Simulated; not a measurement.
# HfC: stress in a strained cell

HfC is deformed so: equal xx and yy strain of +1 %. What stress and forces result, by LAPW, PAW and all-electron datasets made for the crystal?

Computed with an electronic-structure code (DFT PBEsol, scalar-relativistic, unless a step's input says otherwise).

### 1 The structure to begin with

Symmetry: Fm-3m, No. 225, cubic system. Conventional cell: a = 4.650 Å, b = 4.650 Å, c = 4.650 Å, α = 90.00°, β = 90.00°, γ = 90.00°. Hf (site symmetry m-3m) is surrounded by 6 C at 2.33 Å. C (site symmetry m-3m) has 6 Hf at 2.33 Å as nearest neighbours.

Structure file:

```
CELL_PARAMETERS angstrom
0.00000 2.32500 2.32500
2.32500 0.00000 2.32500
2.32500 2.32500 0.00000
ATOMIC_POSITIONS crystal
Hf 0.50000 0.50000 0.50000
C 0.00000 0.00000 0.00000
```

Atoms are numbered in the order of the input: Hf1, C2.

### 2 After the deformation

Space group Fm-3m before, I4/mmm after.

### 3 Full-potential LAPW

The input, input.yaml:

```yaml
crystal:
  lattice:
    - [0.0, 2.34825, 2.325]
    - [2.34825, 0.0, 2.325]
    - [2.34825, 2.34825, 0.0]
  atoms:
    - { symbol: Hf, position: [0.5, 0.5, 0.5] }
    - { symbol: C, position: [0.0, 0.0, 0.0] }
kpoints:
  mp_grid: { grid: [15, 15, 15] }
  band_path:
    path:
      - [0.0, 0.0, 0.0]
      - [0.0, 0.5, 0.5]
      - [0.25, 0.75, 0.5]
      - [0.0, 0.5, 0.0]
      - [0.0, 0.0, 0.0]
      - [0.5, 0.5, 0.0]
      - [0.3775125, 0.6224875, 0.0]
      - [-0.3775125, 0.3775125, 0.0]
      - [0.0, 0.0, 0.0]
    npoints: 5
scf:
  occupations: { method: fermi_dirac, width: 0.05 }
hamiltonian:
  xc: pbesol
  pseudopotentials: { kind: all_electron, lapw: { basis_error: 0.001 } }
output:
  forces: true
  stress: true
  eigenvalues: true
```

Command:

```console
$ dft run input.yaml --threads 1 --pin off --max-ram 3072MiB --backend cpu --events-out ev --progress --plain --runs-dir out
```

The log of the run, shortened:

```text
LAPW: plane waves up to 8.910 Å⁻¹, error target 1.0e-3 eV per atom; small_component_spin mean_spin; C in spheres of 0.956 Å, 6 of its electrons in bands, Dirac shells []; Hf in spheres of 1.369 Å, 42 of its electrons in bands, Dirac shells []
[...]
Pseudopotentials: kind: all_electron
Pseudopotential: Hf, LAPW, valence charge 42, Koelling and Harmon's equation, gaussian nucleus
Pseudopotential: C, LAPW, valence charge 6, Koelling and Harmon's equation, gaussian nucleus
Functional definition: PBEsol
[...]
Crystal: 2 atoms, lattice volume = 25.641 Å³
Basis set: ecut = 302.43913031876025 eV, 323 PW (Γ), exchange–correlation at level 2
Bands: 29, of which v1, the nominal top of the filled ones, is band 24 counted from 1 (23 counted from 0)
Symmetry: 16 space group operations
Space group: I4/mmm (ITA 139), of the structure as read, at distance tolerance 2.9e-5 Å
k-points: 288 of 3375
[...]
SCF iter   1: F=—  HF=-411163.380757 eV  |F-HF|=—  |Δ(HF+E_count)|=         —  Δρ=1.23e-1  dr2=5.62e0  ethr=1.17e-2  ⟨swp⟩=2.0  Hψ=49850  notcnv=0
[...]
the basis was enlarged: its passes take 266.9 KiB over the memory plan, 1 of 1 planned eigensolver slots
[...]
SCF iter  10: F=-411161.495674 eV  HF=-411161.495674 eV  |F-HF|=3.50e-8  |Δ(HF+E_count)|=   1.22e-7  Δρ=1.22e-5  dr2=4.19e-8  ethr=1.34e-9  ⟨swp⟩=2.5  Hψ=25351  notcnv=0
[...]
NSCF: frozen V_eff on 41 k-points
SCF converged after 10 iterations
Free energy (F): -411161.495674 eV
[...]
E sigma→0 (E₀):  -411161.494098 eV
Entropy (-TS):   -0.003153 eV (-1.577 meV/atom)
Fermi energy:    19.873617 eV
[...]
--- Forces (eV/Å), atoms counted from 1 ---
  atom   1  Hf     0.00000000     0.00000000    -0.00000000
  atom   2  C      0.00000000     0.00000000     0.00000000
[...]
--- Stress (GPa, compression-positive) ---
      -11.849958       0.000000      -0.000000
        0.000000     -11.849958      -0.000000
       -0.000000      -0.000000      -8.414442
  P = ⅓ Tr σ = -10.7048 GPa (-107.048 kbar)
--- Band table (eV; the first three rows and the last of 288) ---
[...]
```

Wall time 74 s (1 thread of Arm Neoverse V1, shared host); peak memory 0.84 GiB.

Read from it: pressure -10.70 GPa; no gap.

### 4 Frozen-core PAW

The input, input.yaml:

```yaml
crystal:
  lattice:
    - [0.0, 2.34825, 2.325]
    - [2.34825, 0.0, 2.325]
    - [2.34825, 2.34825, 0.0]
  atoms:
    - { symbol: Hf, position: [0.5, 0.5, 0.5] }
    - { symbol: C, position: [0.0, 0.0, 0.0] }
kpoints:
  mp_grid: { grid: [15, 15, 15] }
scf:
  occupations: { method: fermi_dirac, width: 0.05 }
hamiltonian:
  xc: pbesol
  pseudopotentials: { kind: paw }
output:
  forces: true
  stress: true
  eigenvalues: true
  efg: { contact_densities: true }
```

Command:

```console
$ dft run input.yaml --threads 1 --pin off --max-ram 3072MiB --backend cpu --events-out ev --progress --plain --runs-dir out
```

The log of the run, shortened:

```text
Hf: output.efg is read without spin–orbit coupling, which moves field gradients at and beside such atoms by some per cent and up to a factor of two; PAW files take it under magnetization.noncollinear and magnetization.spin_orbit
[...]
Pseudopotentials: kind: paw
Pseudopotential: Hf, paw, valence charge 26, recommended cutoff 420 eV (normal)
Pseudopotential: C, paw, valence charge 4, recommended cutoff 420 eV (normal)
[... 1 set-up line as earlier in the session ...]
[...]
Crystal: 2 atoms, lattice volume = 25.641 Å³
Basis set: ecut = 420 eV, 531 PW (Γ), exchange–correlation on 48×48×48 points (8 copies of the dense FFT grid, shifted against one another)
Bands: 19, of which v1, the nominal top of the filled ones, is band 15 counted from 1 (14 counted from 0)
[... 2 set-up lines as earlier in the session ...]
k-points: 288 of 3375
[...]
  atom   1  Hf     0.00000000    -0.00000000     0.00000000
  atom   2  C      0.00000000     0.00000000     0.00000000
[...]
--- Stress (GPa, compression-positive) ---
      -11.897751       0.000000      -0.000000
        0.000000     -11.897751      -0.000000
       -0.000000      -0.000000      -8.453965
  P = ⅓ Tr σ = -10.7498 GPa (-107.498 kbar)
--- PAW observables at the nuclei: V_zz in 10²¹ V/m², potentials from the cell's mean, atoms counted from 1 ---
  atom   1  Hf V_zz =    -3.634598   η = 0.0000   by run symmetry: allowed
            electrostatic potential = -14184.089447 V   contact ρ = 7519030.111201 e/Å³
  atom   2  C  V_zz =    -0.123544   η = 0.0000   by run symmetry: allowed
            electrostatic potential = -426.633677 V   contact ρ = 862.005805 e/Å³
--- Band table (eV; the first three rows and the last of 288) ---
  k-point 0: bands = ["-41.6041", "-10.0701", "-10.0701", "-10.0591", "7.3401", "8.4182", "8.4275", "8.4275", "8.4326", "8.5038", "8.5038", "8.5047", "20.5853", "20.5853", "20.6334", "20.8236", "20.8236", "20.9272", "22.7565"]
[...]
```

It took 10 s on 1 thread of Arm Neoverse V1, shared host; peak memory 0.46 GiB.

This run gives: pressure -10.75 GPa; no gap; Vzz Hf1 -3.63 (η = 0.00), C2 -0.12 (η = 0.00) (10²¹ V/m²).

### 5 Datasets made for this crystal

Edit input.yaml of step 4 so:

```diff
@@ -14,3 +14,3 @@
   xc: pbesol
-  pseudopotentials: { kind: paw }
+  pseudopotentials: { kind: all_electron, datasets: crystal }
 output:
```

Command:

```console
$ dft run input.yaml --threads 1 --pin off --max-ram 3072MiB --backend cpu --events-out ev --progress --plain --runs-dir out
```

The log of the run, shortened:

```text
[...]
Hf: output.efg is read without spin–orbit coupling, which moves field gradients at and beside such atoms by some per cent and up to a factor of two; PAW files take it under magnetization.noncollinear and magnetization.spin_orbit
[...]
[... 1 set-up line as earlier in the session ...]
Pseudopotential: Hf, paw, valence charge 26, recommended cutoff 400 eV (normal), Koelling and Harmon's equation, gaussian nucleus
Pseudopotential: C, paw, valence charge 4, recommended cutoff 400 eV (normal), Koelling and Harmon's equation, gaussian nucleus
[... 1 set-up line as earlier in the session ...]
[...]
Crystal: 2 atoms, lattice volume = 25.641 Å³
Basis set: ecut = 400 eV, 459 PW (Γ), exchange–correlation on 48×48×48 points (8 copies of the dense FFT grid, shifted against one another)
Bands: 19, of which v1, the nominal top of the filled ones, is band 15 counted from 1 (14 counted from 0)
[... 1 set-up line as earlier in the session ...]
[...]
  atom   1  Hf     0.00000000    -0.00000000    -0.00000000
  atom   2  C      0.00000000     0.00000000     0.00000000
[...]
--- Stress (GPa, compression-positive) ---
      -11.852417       0.000000      -0.000000
        0.000000     -11.852417      -0.000000
       -0.000000      -0.000000      -8.417615
  P = ⅓ Tr σ = -10.7075 GPa (-107.075 kbar)
--- PAW observables at the nuclei: V_zz in 10²¹ V/m², potentials from the cell's mean, atoms counted from 1 ---
  atom   1  Hf V_zz =    -3.640901   η = 0.0000   by run symmetry: allowed
            electrostatic potential = -14181.390260 V   contact ρ = 7515517.094852 e/Å³
  atom   2  C  V_zz =    -0.124289   η = 0.0000   by run symmetry: allowed
            electrostatic potential = -425.889461 V   contact ρ = 862.153222 e/Å³
--- Band table (eV; the first three rows and the last of 288) ---
  k-point 0: bands = ["-41.2581", "-9.7217", "-9.7217", "-9.7112", "7.6864", "8.7580", "8.7668", "8.7668", "8.7715", "8.8431", "8.8431", "8.8440", "20.9365", "20.9365", "20.9846", "21.1695", "21.1695"]
[...]
```

Wall time 37 s (1 thread of Arm Neoverse V1, shared host); peak memory 0.86 GiB.

In short: pressure -10.71 GPa; no gap; Vzz Hf1 -3.64 (η = 0.00), C2 -0.12 (η = 0.00) (10²¹ V/m²).

### 6 Stress and forces compared

Stress (GPa, compression positive):

```tsv
method	xx	yy	zz	yz	xz	xy
LAPW	-11.85	-11.85	-8.41	0.00	0.00	0.00
PAW	-11.90	-11.90	-8.45	0.00	0.00	0.00
crystal datasets	-11.85	-11.85	-8.42	0.00	0.00	0.00
```

```
          method  pressure (GPa)  Vzz Hf1 (10²¹ V/m²)  Vzz C2 (10²¹ V/m²)  SCF cycles, all passes
            LAPW          -10.70                    –                   –                      10
             PAW          -10.75                -3.63               -0.12                       7
crystal datasets          -10.71                -3.64               -0.12                       9
```

### 7 What came out

| quantity | value |
| --- | --- |
| pressure | LAPW -10.70, PAW -10.75, crystal datasets -10.71 GPa |
| largest shear or deviatoric stress (LAPW) | 2.29 GPa |

The largest part of the stress beyond the pressure is 2.29 GPa in size, in the zz component; the atoms are carried along and not relaxed. No run of the undeformed cell stands beside it, so the pressure holds what the given cell had before the change. PAW: stress within 0.05 GPa of LAPW. Crystal datasets: stress within 0.01 GPa of LAPW. Spin-orbit coupling is left out, though the cell holds Hf; in elements this heavy it can shift bands and gaps by tenths of an eV.
